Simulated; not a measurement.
LiY3:

```xyz
4
Lattice="-2.3672 2.3672 5.3266 2.3672 -2.3672 5.3266 2.3672 2.3672 -5.3266" Properties=species:S:1:pos:R:3 pbc="T T T"
Y     0.0000    0.0000    5.3266
Y     2.3672    0.0000    2.6633
Y     0.0000    2.3672    2.6633
Li    0.0000    0.0000    0.0000
```

The cell comes from a database or a generator and needn't be the stable form of this composition.

* Program: an electronic-structure code
* Task: relaxation of cell and atoms
* Functional: RPBE
* Dispersion: D3(BJ)
* Potentials or basis: built-in PAW
* Cutoff: 420 eV (not typed: the program's choice for these potentials)
* k mesh: 6 × 6 × 6
* Occupations: fermi-dirac, width 0.05 eV
* Spin: no spin polarisation

At the start: volume 29.85 Å³/atom.

Question: Where does the relaxation end?

Answer: It ends after 8 steps and the volume is 19.08 Å³/atom (-36.1 %); space group I4/mmm (No. 139, to 0.05 Å).

The path:
```csv
step,energy change (eV),largest force (eV/Å),volume (Å³)
1,0.0000,0.0000,119.39
2,-1.2829,0.0000,103.15
3,-2.1225,0.0000,89.62
4,-2.4763,0.0000,78.82
5,-2.4990,0.0000,75.56
6,-2.5006,0.0000,76.39
7,-2.5006,0.0000,76.34
8,-2.4993,0.0000,76.34
```

Final structure:
```
CELL_PARAMETERS angstrom
-2.08336 2.08336 4.39679
2.08336 -2.08336 4.39679
2.08336 2.08336 -4.39679
ATOMIC_POSITIONS crystal
Y 0.50000 0.50000 0.00000
Y 0.25000 0.75000 0.50000
Y 0.75000 0.25000 0.50000
Li 0.00000 0.00000 0.00000
```

Caveat: the volume moved by over 15 %; the plane-wave basis is chosen anew once the cell has moved, so the energies of steps on either side of that aren't comparable; pairwise dispersion overbinds metals, which lowers pressure and volume; the PAW data sets come from PBE, with cores solved anew for the run's functional, which leaves a small shift of forces and pressure.

Timing: the RPBE+D3(BJ) cell relaxation behind this (4 atoms in its input) took 18 s of wall time on 2 threads of Intel Xeon Platinum 8259CL (Skylake/Cascade Lake), with a peak memory of 0.53 GiB. Launch command: `dft run input.yaml --threads 2 --pin off --max-ram 5632MiB --backend cpu --events-out ev --progress --plain --runs-dir out`. The host was shared with other jobs. The program was a development build.
